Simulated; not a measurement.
# Al2Cl2H6N2: single points with varied inputs, part 2 of 2

Gaussian basis; the settings change from run to run.

### Step 7. LC-wPBE/def2-TZVPD

Options: atoms shaken by 0.15 Å, high accuracy, the search for lower states set to full.

The input, in.yaml:

```yaml
crystal:
  periodic: [false, false, false]
  atoms:
    - {symbol: Cl, position_ang: [-1.998727, -1.759644, 1.568782]}
    - {symbol: Al, position_ang: [-0.239399, -1.222509, 0.532221]}
    - {symbol: N, position_ang: [0.502965, 0.319486, 0.898231]}
    - {symbol: Al, position_ang: [0.364446, 1.230914, -0.988697]}
    - {symbol: Cl, position_ang: [-1.112146, 2.743338, -0.401636]}
    - {symbol: N, position_ang: [-0.635949, -0.524813, -1.269663]}
    - {symbol: H, position_ang: [1.086096, -2.805540, 0.329024]}
    - {symbol: H, position_ang: [0.118900, 0.776285, 1.609546]}
    - {symbol: H, position_ang: [1.572104, 0.314358, 0.968017]}
    - {symbol: H, position_ang: [1.409385, 1.755495, -1.394283]}
    - {symbol: H, position_ang: [-1.617227, -0.351389, -1.581853]}
    - {symbol: H, position_ang: [-0.084925, -0.866288, -1.898750]}
basis:
  gaussian: {orbitals: def2-TZVPD}
hamiltonian: {xc: {name: LC-wPBE}}
accuracy: high
scf: {lower_state_search: full}
```

The run is started by

```
> dft run in.yaml --threads 4 --pin off --events-out ev --progress --plain --max-ram 11315MiB
```

Log, cut to the lines that bear on the results:

```text
Functional definition: LC-wPBE
  name "LC-wPBE"
  cite "Vydrov & Scuseria, J. Chem. Phys. 125, 234109 (2006) doi:10.1063/1.2409292"
  cite "Heyd & Scuseria, J. Chem. Phys. 120, 7274 (2004) doi:10.1063/1.1668634"
  cite "Ernzerhof & Perdew, J. Chem. Phys. 109, 3313 (1998) doi:10.1063/1.476928"
  cite "Perdew, Burke & Ernzerhof, Phys. Rev. Lett. 77, 3865 (1996) doi:10.1103/PhysRevLett.77.3865"
  parent pbe
[...]
5003 factors; integrals over basis functions are off by at most 4.0e-9 eV
1250 factors; integrals over basis functions are off by at most 5.4e-9 eV
[...]
mean field -41311.04938635 eV, -1518.1530633133 hartree, gradient 4.8e-8 eV, S^2 0.000000; 0 other end points of the search recorded, 0 dependent functions left out
reference -41311.04938635 eV, -1518.1530633133 hartree; 40, 40 occupied and 266, 266 virtual orbitals, 5003 factors
Total energy: -41311.04938635 eV, -1518.1530633133 hartree
```

It took 26 s on 4 threads of Arm Neoverse V2, shared host; peak memory 3.5 GiB.

### Step 8. LC-wPBE/cc-pVTZ-DK

This run has the search for lower states set to off.

The input, in.yaml:

```yaml
crystal:
  periodic: [false, false, false]
  atoms:
    - {symbol: Cl, position_ang: [-1.769441, -1.764962, 1.606826]}
    - {symbol: Al, position_ang: [-0.013856, -1.307346, 0.510368]}
    - {symbol: N, position_ang: [0.657545, 0.416994, 1.103360]}
    - {symbol: Al, position_ang: [0.232309, 1.246601, -0.601521]}
    - {symbol: Cl, position_ang: [-1.345802, 2.631026, -0.307168]}
    - {symbol: N, position_ang: [-0.527221, -0.453259, -1.157800]}
    - {symbol: H, position_ang: [1.132775, -2.376287, 0.320833]}
    - {symbol: H, position_ang: [0.134313, 0.806327, 1.881842]}
    - {symbol: H, position_ang: [1.636773, 0.436973, 1.366027]}
    - {symbol: H, position_ang: [1.519795, 1.638949, -1.427209]}
    - {symbol: H, position_ang: [-1.532283, -0.417876, -1.299121]}
    - {symbol: H, position_ang: [-0.124916, -0.857151, -1.996437]}
basis:
  gaussian: {orbitals: cc-pVTZ-DK}
hamiltonian: {xc: {name: LC-wPBE}}
scf: {lower_state_search: off}
output: {forces: true}
```

Launched as before.

Log, cut to the lines that bear on the results:

```text
Functional definition: LC-wPBE
  name "LC-wPBE"
  cite "Vydrov & Scuseria, J. Chem. Phys. 125, 234109 (2006) doi:10.1063/1.2409292"
  cite "Heyd & Scuseria, J. Chem. Phys. 120, 7274 (2004) doi:10.1063/1.1668634"
  cite "Ernzerhof & Perdew, J. Chem. Phys. 109, 3313 (1998) doi:10.1063/1.476928"
  cite "Perdew, Burke & Ernzerhof, Phys. Rev. Lett. 77, 3865 (1996) doi:10.1103/PhysRevLett.77.3865"
  parent pbe
[...]
1812 factors; their error is unknown
541 factors; integrals over basis functions are off by at most 2.3e-5 eV
[...]
mean field -41418.28955719 eV, -1522.0940669018 hartree, gradient 6.3e-6 eV, S^2 0.000000; 0 other end points of the search recorded, 0 dependent functions left out
[...]
reference -41418.28955720 eV, -1522.0940669022 hartree; 40, 40 occupied and 240, 240 virtual orbitals, 1812 factors
Total energy: -41418.28955720 eV, -1522.0940669022 hartree
Relativity: scalar
[...]
Atom 4 at    -1.345802     2.631026    -0.307168 Å, force     0.017505    -0.003123    -0.008231 eV/Å
Atom 5 at    -0.527221    -0.453259    -1.157800 Å, force    -0.078490    -0.049254    -0.130769 eV/Å
Atom 6 at     1.132775    -2.376287     0.320833 Å, force    -0.024684     0.012010     0.008338 eV/Å
Atom 7 at     0.134313     0.806327     1.881842 Å, force     0.033965    -0.025653    -0.051428 eV/Å
Atom 8 at     1.636773     0.436973     1.366027 Å, force    -0.065554     0.000086    -0.014314 eV/Å
Atom 9 at     1.519795     1.638949    -1.427209 Å, force    -0.025648     0.001994     0.012669 eV/Å
Atom 10 at    -1.532283    -0.417876    -1.299121 Å, force     0.065780    -0.002136     0.009743 eV/Å
Atom 11 at    -0.124916    -0.857151    -1.996437 Å, force    -0.029935     0.026438     0.054130 eV/Å
Dipole moment:     0.439273    -0.122161    -0.183360 e Å
Checks for a lower state left out: stability, starts, cluster_reference, orbital_swaps, neighbouring_geometries, increment
```

Wall time 3.7 s (4 threads of Arm Neoverse V2, shared host); peak memory 0.7 GiB.

Largest force 0.161 eV/Å, dipole 2.36 D.

### Step 9. PBE-QIDH/aug-pcseg-2

Options: relativity set to scalar.

in.yaml: that of step 8 with these lines changed.

```diff
@@ -16,5 +16,3 @@
 basis:
-  gaussian: {orbitals: cc-pVTZ-DK}
-hamiltonian: {xc: {name: LC-wPBE}}
-scf: {lower_state_search: off}
-output: {forces: true}
+  gaussian: {orbitals: aug-pcseg-2}
+hamiltonian: {xc: {name: PBE-QIDH}, pseudopotentials: {relativity: scalar}}
```

Launched as before.

Log, cut to the lines that bear on the results:

```text
Functional definition: PBE-QIDH
  name "PBE-QIDH"
  cite "Brémond, Sancho-García, Pérez-Jiménez & Adamo, J. Chem. Phys. 141, 031101 (2014) doi:10.1063/1.4890314"
  cite "Perdew, Burke & Ernzerhof, Phys. Rev. Lett. 77, 3865 (1996) doi:10.1103/PhysRevLett.77.3865"
[...]
2653 factors; integrals over basis functions are off by at most 9.3e-4 eV
[...]
mean field -41382.79722824 eV, -1520.7897478705 hartree, gradient 6.3e-6 eV, S^2 0.000000; 0 other end points of the search recorded, 0 dependent functions left out
22 core orbitals not correlated: weight in the atoms' cores, before any rotation towards them, 1.000 or more for the frozen orbitals, at most 0.000 for the correlated occupied ones
reference -41382.79725384 eV, -1520.7897488113 hartree; 18, 18 occupied and 390, 390 virtual orbitals, 2653 factors
second order -29.68481359 eV of doubles, -0.00000000 eV of singles
Total energy: -41392.69219171 eV, -1521.1533810707 hartree
Relativity: scalar
```

It took 25 s on 4 threads of Arm Neoverse V2, shared host; peak memory 2.9 GiB.

### Step 10. SPW92/6-31G*

Options: charge -1, multiplicity 2, a point charge of -1.00 e beside it, the search for lower states set to light.

in.yaml: that of step 9 with these lines changed.

```diff
@@ -16,3 +16,7 @@
 basis:
-  gaussian: {orbitals: aug-pcseg-2}
-hamiltonian: {xc: {name: PBE-QIDH}, pseudopotentials: {relativity: scalar}}
+  gaussian: {orbitals: "6-31G*", point_charges: [{charge: -1.00, position_ang: [6.544, 0.502, 0.436]}]}
+total_charge: -1
+magnetization: {spin_polarized: true, initial_magnetization: 1}
+hamiltonian: {xc: {name: SPW92}}
+scf: {lower_state_search: light}
+output: {forces: true}
```

Launched as before.

Log, cut to the lines that bear on the results:

```text
Functional definition: SPW92
  name "SPW92"
  cite "Dirac, Proc. Camb. Phil. Soc. 26, 376 (1930) doi:10.1017/S0305004100016108"
  cite "Slater, Phys. Rev. 81, 385 (1951) doi:10.1103/PhysRev.81.385"
  cite "Perdew & Wang, Phys. Rev. B 45, 13244 (1992) doi:10.1103/PhysRevB.45.13244"
[...]
1494 factors; their error is unknown
[...]
mean field -41156.65407880 eV, -1512.4791404136 hartree, gradient 2.2e-5 eV, S^2 0.750666; 5 other end points of the search recorded, 0 dependent functions left out
[...]
reference -41156.65413109 eV, -1512.4791423354 hartree; 41, 40 occupied and 77, 78 virtual orbitals, 1494 factors
Total energy: -41156.65413109 eV, -1512.4791423354 hartree
Atom 0 at    -1.769441    -1.764962     1.606826 Å, force    -0.835429    -0.175862     0.576460 eV/Å
Atom 1 at    -0.013856    -1.307346     0.510368 Å, force     0.698029    -0.362011    -0.513723 eV/Å
Atom 2 at     0.657545     0.416994     1.103360 Å, force    -0.549481    -0.173450    -0.613182 eV/Å
Atom 3 at     0.232309     1.246601    -0.601521 Å, force     0.702682    -0.277486    -0.556648 eV/Å
Atom 4 at    -1.345802     2.631026    -0.307168 Å, force    -0.741078     0.653967     0.205747 eV/Å
Atom 5 at    -0.527221    -0.453259    -1.157800 Å, force     0.240108     0.447447     0.964508 eV/Å
Atom 6 at     1.132775    -2.376287     0.320833 Å, force     0.170194    -0.292000     0.119495 eV/Å
Atom 7 at     0.134313     0.806327     1.881842 Å, force    -0.381137     0.256979     0.537407 eV/Å
Atom 8 at     1.636773     0.436973     1.366027 Å, force     0.687555    -0.048339     0.018418 eV/Å
Atom 9 at     1.519795     1.638949    -1.427209 Å, force     0.183510     0.244754    -0.101336 eV/Å
Atom 10 at    -1.532283    -0.417876    -1.299121 Å, force    -0.817239     0.019863    -0.097897 eV/Å
Atom 11 at    -0.124916    -0.857151    -1.996437 Å, force     0.428693    -0.308306    -0.580927 eV/Å
Dipole moment:     0.149106     0.221887     0.267586 e Å
```

It took 2.4 s on 4 threads of Arm Neoverse V2, shared host.

Largest force 1.090 eV/Å, ⟨S²⟩ 0.751.

### Step 11. All runs side by side

| level | charge | multiplicity | geometry | functions | energy (eV) | time |
| --- | --- | --- | --- | --- | --- | --- |
| RPA/STO-3G | 0 | 1 | shaken | 52 | -40757.437 | 0.25 s |
| HF/cc-pVTZ-DK | 0 | 3 | shaken | 280 | -41332.844 | 84 s |
| RPBE/x2c-TZVPPall | 0 | 1 | shaken | 314 | -41425.937 | 3.3 s |
| PBEsol/def2-SVP | 0 | 1 | shaken | 130 | -41303.160 | 2.3 s |
| PBEsol/aug-cc-pVDZ | 1 | 2 | relaxed, point charge | 208 | -41307.276 | 43 s |
| LC-wPBE/def2-TZVPD | 0 | 1 | shaken | 306 | -41311.049 | 26 s |
| LC-wPBE/cc-pVTZ-DK | 0 | 1 | relaxed | 280 | -41418.290 | 3.7 s |
| PBE-QIDH/aug-pcseg-2 | 0 | 1 | relaxed | 430 | -41392.692 | 25 s |
| SPW92/6-31G* | -1 | 2 | relaxed, point charge | 118 | -41156.654 | 2.4 s |

### Step 12. Results

What follows sums up all 2 parts.

```
                                         quantity                value
                                             runs                    9
                                         quickest   RPA/STO-3G, 0.25 s
                                          slowest  HF/cc-pVTZ-DK, 84 s
spread of total energies, same state and geometry              25.6 eV
```

**Reading.** Run time spans a factor of 334, from RPA/STO-3G to HF/cc-pVTZ-DK. The jobs differ in tasks and options as well as level. At the PBE0-D4/def2-TZVP geometry and in the same state, the sound runs without point charges leave forces up to 0.16 eV/Å (LC-wPBE/cc-pVTZ-DK).
